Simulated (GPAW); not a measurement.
The system is Al3Pt2.

```
Pt Al
1.0
     4.20714    0.00000    0.00000
    -2.10357    3.64349    0.00000
     0.00000    0.00000    5.18896
Pt Al
2 3
Direct
  0.66667 0.33333 0.83387
  0.33333 0.66667 0.16613
  0.66667 0.33333 0.35317
  0.33333 0.66667 0.64683
  0.00000 0.00000 0.00000
```

The cell comes from a database or a generator and needn't be the stable form of this composition.

- Program: GPAW 26.7.0
- Task: relaxation of cell and atoms
- Functional: PBEsol
- Dispersion: D3(BJ)+ATM
- Potentials or basis: PAW data sets generated in the run's folder for this functional
- Cutoff: 600 eV
- Basis: pw
- k mesh: 5 × 5 × 4
- Occupations: fermi-dirac, width 0.05 eV
- Spin: no spin polarisation

At the start: pressure -3.5 GPa; volume 15.91 Å³/atom.

Question: How do energy, volume and symmetry change on relaxing?

Answer: Over 9 steps the energy falls by 5.0 meV/atom and the volume is 15.58 Å³/atom (-2.1 %); space group P-3m1 (No. 164, to 0.05 Å).

The path:
```tsv
step	energy change (eV)	largest force (eV/Å)	pressure (GPa)	volume (Å³)
1	0.0000	0.1903	-3.51	79.54
2	-0.0062	0.1513	-3.03	79.30
3	-0.0226	0.0935	0.02	77.90
4	-0.0232	0.0679	-0.05	77.93
5	-0.0242	0.0340	0.09	77.86
6	-0.0243	0.0353	0.16	77.83
7	-0.0246	0.0233	0.25	77.79
8	-0.0247	0.0185	0.20	77.82
9	-0.0248	0.0108	0.06	77.89
```

Final structure:
```
Pt Al
1.0
     4.19159    0.00000    0.00000
    -2.09580    3.63003    0.00000
     0.00000    0.00000    5.11904
Pt Al
2 3
Direct
  0.66667 0.33333 0.83732
  0.33333 0.66667 0.16268
  0.66667 0.33333 0.35347
  0.33333 0.66667 0.64653
  0.00000 0.00000 0.00000
```

Caveat: the real-space grid changes only in steps as the cell moves; pairwise dispersion overbinds metals, which lowers pressure and volume.

The GPAW run behind this (5 atoms in its input) took 3.5 min on one thread of AMD EPYC 7R13 (Zen 3). The host was shared, so the time is rough.
